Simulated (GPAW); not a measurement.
# TiNbB4 (P6/mmm) in GPAW: further runs

The runs below take TiNbB4 through band structure, with PBEsol.

Program: GPAW 26.7.0. These are calculated values, not measurements. Logs are shortened: lines on timing, memory, paths and dates and some standing lists are left out, and cuts for length are marked. The log counts tension as positive stress, the text compression.

### Step 1. The structure

Symmetry: P6/mmm, No. 191, hexagonal system. Conventional cell: a = 3.071 Å, b = 3.071 Å, c = 6.565 Å, α = 90.00°, β = 90.00°, γ = 120.00°. Nb (site symmetry 6/mmm) is surrounded by 12 B at 2.46 Å. Around Ti (site symmetry 6/mmm) lie 12 B at 2.38 Å. Around B (site symmetry 3m) lie 3 B at 1.77 Å.

The cell comes from a database or a generator and needn't be the stable form of this composition.

### Step 2. Band structure, PBEsol

run.py reads:

```python
from ase import Atoms
from ase.dft.bandgap import bandgap
from ase.io import write
from ase.units import GPa
from gpaw import GPAW, PW, setup_paths

setup_paths.insert(0, '.')

atoms = Atoms(['Nb', 'Ti', 'B', 'B', 'B', 'B'],
              cell=[[3.0710609226, 0.0, 0.0],
                    [-1.5355304613, 2.6596167755, 0.0],
                    [0.0, 0.0, 6.56529213]],
              scaled_positions=[[0.0, 0.0, 0.0],
                                [0.0, 0.0, 0.5],
                                [0.6666666667, 0.3333333333, 0.25923125],
                                [0.6666666667, 0.3333333333, 0.74076875],
                                [0.3333333333, 0.6666666667, 0.25923125],
                                [0.3333333333, 0.6666666667, 0.74076875]],
              pbc=True)

calc = GPAW(mode=PW(800),
            xc='PBEsol',
            kpts={'size': (10, 10, 4), 'gamma': True},
            occupations={'name': 'fermi-dirac', 'width': 0.05},
            nbands=37,
            convergence={'density': 1e-05, 'energy': 1e-05},
            maxiter=150,
            txt='gpaw.txt')
atoms.calc = calc
energy = atoms.get_potential_energy()
forces = atoms.get_forces()
stress = atoms.get_stress()
calc.write('gs.gpw')
write('result.traj', atoms)
print(f'Energy: {energy:.6f} eV')
print('Forces (eV/A):')
print(forces.round(4))
print('Stress (GPa):', (stress / GPa).round(3))
print('Fermi level:', round(calc.get_fermi_level(), 4), 'eV')
print(f'Gap: {bandgap(calc)[0]:.4f} eV, direct: {bandgap(calc, direct=True)[0]:.4f} eV')

path = atoms.cell.bandpath('GMKGALHA,LM,KH', npoints=100, eps=1e-4)
bs_calc = calc.fixed_density(kpts=path, symmetry='off', nbands=53,
                             convergence={'bands': 'CBM+6.0', 'eigenstates': 1e-6}, txt='bands.txt')
bs = bs_calc.band_structure()
bs.write('bs.json')
print(f'Gap on the path: {bandgap(bs_calc)[0]:.4f} eV')
```

Potentials or basis: PAW data sets generated in the run's folder for this functional, pw.

The run is started by

```bash
$ gpaw-setup -f PBEsol B Nb Ti
$ OMP_NUM_THREADS=1 python run.py
```

gpaw.txt:

```text
__  _  _
 | _ |_)|_||  |
 |__||  | ||/\| - 26.7.0

Input parameters:
  mode=PW(ecut=800.0),
  convergence={'density': 1e-05, 'energy': 1e-05},
  kpts=MonkhorstPack(size=(10, 10, 4), gamma=True),
  maxiter=150,
  nbands=37,
  occupations=Occupations(name='fermi-dirac', width=0.05),
  xc=XC(name='PBEsol')

Diagonalizing LCAO Hamiltonian
Converting LCAO to pw mode

         B  B

       Ti
         B  B

       Nb

Atoms  # Å, Bohr magnetons
|   | symbol |         x |        y |        z |    initial magnetic moments |
|---|--------|-----------|----------|----------|-----------------------------|
| 0 |     Nb |  0.000000 | 0.000000 | 0.000000 | ( 0.0000,  0.0000,  0.0000) |
| 1 |     Ti |  0.000000 | 0.000000 | 3.282646 | ( 0.0000,  0.0000,  0.0000) |
| 2 |      B |  1.535530 | 0.886539 | 1.701929 | ( 0.0000,  0.0000,  0.0000) |
| 3 |      B |  1.535530 | 0.886539 | 4.863363 | ( 0.0000,  0.0000,  0.0000) |
| 4 |      B | -0.000000 | 1.773078 | 1.701929 | ( 0.0000,  0.0000,  0.0000) |
| 5 |      B | -0.000000 | 1.773078 | 4.863363 | ( 0.0000,  0.0000,  0.0000) |

Unit cell  # Å
| periodic |         x |        y |        z |  lengths |     angles |
|----------|-----------|----------|----------|----------|------------|
|      yes |  3.071061 | 0.000000 | 0.000000 | 3.071061 |  90.000000 |
|      yes | -1.535530 | 2.659617 | 0.000000 | 3.071061 |  90.000000 |
|      yes |  0.000000 | 0.000000 | 6.565292 | 6.565292 | 120.000000 |

Number of symmetries: 24
Symmetry operations  # r_c * U_cc + t_c -> r_c
|    | kind |            matrix            |
|----|------|------------------------------|
|  0 |  σ   |  1, 1, 0,  0,-1, 0,  0, 0, 1 |
|  1 |  C2  |  1, 1, 0,  0,-1, 0,  0, 0,-1 |
|  2 |  C6  |  1, 1, 0, -1, 0, 0,  0, 0, 1 |
|  3 |  S6  |  1, 1, 0, -1, 0, 0,  0, 0,-1 |
|  4 |  E   |  1, 0, 0,  0, 1, 0,  0, 0, 1 |
|  5 |  σ   |  1, 0, 0,  0, 1, 0,  0, 0,-1 |
|  6 |  σ   |  1, 0, 0, -1,-1, 0,  0, 0, 1 |
|  7 |  C2  |  1, 0, 0, -1,-1, 0,  0, 0,-1 |
|  8 |  σ   |  0, 1, 0,  1, 0, 0,  0, 0, 1 |
|  9 |  C2  |  0, 1, 0,  1, 0, 0,  0, 0,-1 |
| 10 |  C3  |  0, 1, 0, -1,-1, 0,  0, 0, 1 |
| 11 |  S3  |  0, 1, 0, -1,-1, 0,  0, 0,-1 |
| 12 |  C6  |  0,-1, 0,  1, 1, 0,  0, 0, 1 |
| 13 |  S6  |  0,-1, 0,  1, 1, 0,  0, 0,-1 |
| 14 |  σ   |  0,-1, 0, -1, 0, 0,  0, 0, 1 |
| 15 |  C2  |  0,-1, 0, -1, 0, 0,  0, 0,-1 |
| 16 |  σ   | -1, 0, 0,  1, 1, 0,  0, 0, 1 |
| 17 |  C2  | -1, 0, 0,  1, 1, 0,  0, 0,-1 |
| 18 |  C2  | -1, 0, 0,  0,-1, 0,  0, 0, 1 |
| 19 |  i   | -1, 0, 0,  0,-1, 0,  0, 0,-1 |
| 20 |  C3  | -1,-1, 0,  1, 0, 0,  0, 0, 1 |
| 21 |  S3  | -1,-1, 0,  1, 0, 0,  0, 0,-1 |
| 22 |  σ   | -1,-1, 0,  0, 1, 0,  0, 0, 1 |
| 23 |  C2  | -1,-1, 0,  0, 1, 0,  0, 0,-1 |

BZ-sampling:
  Number of BZ points: 400
  Number of IBZ points: 42

  Monkhorst-Pack size: [10, 10, 4]
  Monkhorst-Pack shift: [0.05, 0.05, 0.125]

K-points  # in reciprocal-cell coordinates
|     |                                coordinates |     weight |
|-----|--------------------------------------------|------------|
|   0 | (  0.00000000,   0.00000000,   0.00000000) | 0.00250000 |
|   1 | (  0.00000000,   0.00000000,   0.25000000) | 0.00500000 |
|   2 | (  0.00000000,   0.00000000,   0.50000000) | 0.00250000 |
|   3 | (  0.10000000,   0.00000000,   0.00000000) | 0.01500000 |
|   4 | (  0.10000000,   0.00000000,   0.25000000) | 0.03000000 |
|   5 | (  0.10000000,   0.00000000,   0.50000000) | 0.01500000 |
|   6 | (  0.20000000,  -0.10000000,   0.00000000) | 0.01500000 |
|   7 | (  0.20000000,  -0.10000000,   0.25000000) | 0.03000000 |
|   8 | (  0.20000000,  -0.10000000,   0.50000000) | 0.01500000 |
|   9 | (  0.20000000,   0.00000000,   0.00000000) | 0.01500000 |
| ... |                                            |            |
|  41 | (  0.50000000,   0.50000000,   0.50000000) | 0.00750000 |

Plane wave coefficients: 2779
Cutoff: 800.0 eV

Spin-components: 1 (collinear spins)
Bands:           37
Projectors:      32
Spin-degeneracy: 2
Datatype:        complex128

Parallelization:
  kpt:    1
  domain: 1
  band:   1

Density:
  Valence electrons: 37.0
  Components: 1
  Grid points: [21 21 45]
  Charge: 0.0  # |e|

Potential:
  Grid points: [21 21 45]

species:
  Nb:
    name:    Niobium
    Z:       41.0
    valence: 13
    core:    28
    charge:  0.0  # [|e|]
    compensation charges:
      type: gauss
      rc: 0.40  # [Å]
      lmax: 2
    cutoffs:
      filter: 2.35  # [Å]
      core: 1.51  # [Å]
    projectors
    | kind |    occ | energy [eV] | rcut [Å] |
    |------|--------|-------------|----------|
    |   4s |  2.000 |     -58.318 |    1.323 |
    |   5s |  1.000 |      -4.011 |    1.323 |
    |   4p |  6.000 |     -34.497 |    1.323 |
    |   5p |  0.000 |      -1.086 |    1.323 |
    |   4d |  4.000 |      -3.056 |    1.244 |
    |    d |        |      24.155 |    1.244 |

    Using partial waves for Nb as LCAO basis

  Ti:
    name:    Titanium
    Z:       22.0
    valence: 12
    core:    10
    charge:  0.0  # [|e|]
    compensation charges:
      type: gauss
      rc: 0.38  # [Å]
      lmax: 2
    cutoffs:
      filter: 2.23  # [Å]
      core: 1.02  # [Å]
    projectors
    | kind |    occ | energy [eV] | rcut [Å] |
    |------|--------|-------------|----------|
    |   3s |  2.000 |     -62.441 |    1.270 |
    |   4s |  2.000 |      -4.477 |    1.270 |
    |   3p |  6.000 |     -38.776 |    1.058 |
    |   4p |  0.000 |      -1.449 |    1.058 |
    |   3d |  2.000 |      -4.275 |    1.058 |
    |    d |        |      22.937 |    1.058 |

    Using partial waves for Ti as LCAO basis

  B:
    name:    Boron
    Z:       5.0
    valence: 3
    core:    2
    charge:  0.0  # [|e|]
    compensation charges:
      type: gauss
      rc: 0.20  # [Å]
      lmax: 2
    cutoffs:
      filter: 1.14  # [Å]
      core: 1.42  # [Å]
    projectors
    | kind |    occ | energy [eV] | rcut [Å] |
    |------|--------|-------------|----------|
    |   2s |  2.000 |      -9.361 |    0.635 |
    |   2p |  1.000 |      -3.555 |    0.635 |
    |    s |        |      17.850 |    0.635 |
    |    p |        |      23.657 |    0.635 |
    |    d |        |       0.000 |    0.635 |

    Using partial waves for B as LCAO basis

Reference energy: -129709.789029  # eV

eigensolver:
  PPCG
  Converge bands: occupied
  niter=2

density mixing:
  MSR1-Mixer
  Pratt-step length: 0.05
  Maximum mixing coefficient: 0.75
  Old densities: 10
  SVD Regularization: 0.005
  Good broyden scale: 1.0
  Trust region scale: 1.0
  Backstep threshold: 4.0
  History deletion threshold: 6.0
  Fourier metric: weight=20.0, sigma=0.015

occupation numbers:
  Fermi-Dirac:
    width: 0.0500  # eV

poisson solver:
  ecut: 6400.0  # eV

xc functional:
  name: PBEsol with 2 nearest neighbor stencil

convergence criteria:
- Maximum integral of absolute [dens]ity change: 1e-05 electrons / valence electron
- Maximum [total energy] change in last 3 cyles: 1e-05 eV / valence electron
- Maximum integral of absolute [eigenst]ate change: 4e-08 eV^2 / valence electron
maximum number of iterations: 150

SCF iterations
|iter     | |      energy | eigst |  dens |
|---------|-|-------------|-------|-------|
|iter:   1| |  -58.238552 | +0.33 |       |
|iter:   2| |  -56.295665 | -1.80 | -0.87 |
|iter:   3| |  -53.738497 | -0.72 | -0.93 |
|iter:   4| |  -52.610337 | -1.93 | -1.17 |
|iter:   5| |  -52.470929 | -2.64 | -1.56 |
|iter:   6| |  -52.489198 | -2.93 | -1.85 |
|iter:   7| |  -52.484700 | -3.53 | -2.27 |
|iter:   8| |  -52.484839 | -5.08 | -2.96 |
|iter:   9| |  -52.484846c| -5.89 | -3.44 |
|iter:  10| |  -52.484846c| -7.31 | -4.17 |
|iter:  11| |  -52.484846c| -8.49c| -4.56 |
|iter:  12| |  -52.484846c| -8.41c| -5.16c|

Converged in 12 steps
Energy contributions relative to reference atoms: (reference = -129709.789029)

Energy contributions:
  Kinetic:          30.284546
  Coulomb:         -31.302313
  Zero:             -0.062117
  External:          0.000000
  Xc:              -51.399222
  Entropy:          -0.011479
  Spinorbit:         0.000000
  ----------------------------
  Free energy:     -52.490586
  Extrapolated:    -52.484846

dipole moment: (-10.521380, -18.223564, -24.045989)  # |e|*Ang

Fermi level: 12.709
Eigenvalues  # (at kpt = [0.000, 0.000, 0.000])
| band index |      eig [eV] | occ [0-2] |
|------------|---------------|-----------|
|          0 |       -44.268 |     2.000 |
|        ... |               |           |
|         13 |         9.226 |     2.000 |
|         14 |         9.827 |     2.000 |
|         15 |        11.309 |     2.000 |
|         16 |        11.309 |     2.000 |
|         17 |        11.625 |     2.000 |
|         18 |        11.625 |     2.000 |
[... 8 lines left out ...]
|         27 |        17.532 |     0.000 |
|         28 |        17.624 |     0.000 |
|        ... |               |           |
|         36 |        27.821 |     0.000 |

No gap
No difference between direct/indirect transitions

Forces  # eV/Ang
|        x |        y |        z |
|----------|----------|----------|
|  0.00000 | -0.00000 |  0.00000 |  # Nb   0
|  0.00000 |  0.00000 |  0.00000 |  # Ti   1
| -0.00000 |  0.00000 | -0.14502 |  # B    2
| -0.00000 |  0.00000 |  0.14502 |  # B    3
|  0.00000 | -0.00000 | -0.14502 |  # B    4
|  0.00000 | -0.00000 |  0.14502 |  # B    5

Stress tensor  # eV/Ang^3
|        x |        y |        z |
|----------|----------|----------|
| 0.035757 | 0.000000 | 0.000000 |
| 0.000000 | 0.035757 | 0.000000 |
| 0.000000 | 0.000000 | 0.052871 |

# Writing to gs.gpw (mode='')
```

It took 3.8 min on 1 thread of Arm Neoverse V2, shared host; peak memory 0.65 GiB.

What came out:

| Quantity | Value |
| --- | --- |
| Free energy | -52.4906 eV |
| Pressure | -6.6 GPa |
| Largest force | 0.145 eV/Å |
| Band gap along the path | none (metal or under the smearing width) |

Forces in eV/Å, atoms in the order of the input:
```
Nb   0.000  0.000  0.000
Ti   0.000  0.000  0.000
B    0.000  0.000 -0.145
B    0.000  0.000  0.145
B    0.000  0.000 -0.145
B    0.000  0.000  0.145
```

Levels at the corners of the path, in eV from the Fermi level:
```csv
point,band 16,band 17,band 18,band 19,band 20,band 21
Γ,-1.40,-1.40,-1.08,-1.08,-0.49,-0.49
M,-3.91,-3.44,-3.32,0.73,2.13,2.27
K,-3.91,-2.92,-2.92,0.59,0.59,1.42
Γ,-1.40,-1.40,-1.08,-1.08,-0.49,-0.49
A,-2.72,-1.02,-0.34,-0.34,-0.06,0.02
L,-4.39,-3.30,-3.12,0.94,1.13,2.38
H,-3.75,-3.43,-3.43,1.78,1.87,2.26
A,-2.72,-1.02,-0.34,-0.34,-0.06,0.02
L,-4.39,-3.30,-3.12,0.94,1.13,2.38
M,-3.91,-3.44,-3.32,0.73,2.13,2.27
K,-3.91,-2.92,-2.92,0.59,0.59,1.42
H,-3.75,-3.43,-3.43,1.78,1.87,2.26
```

(Continued in part 2 of 2.)
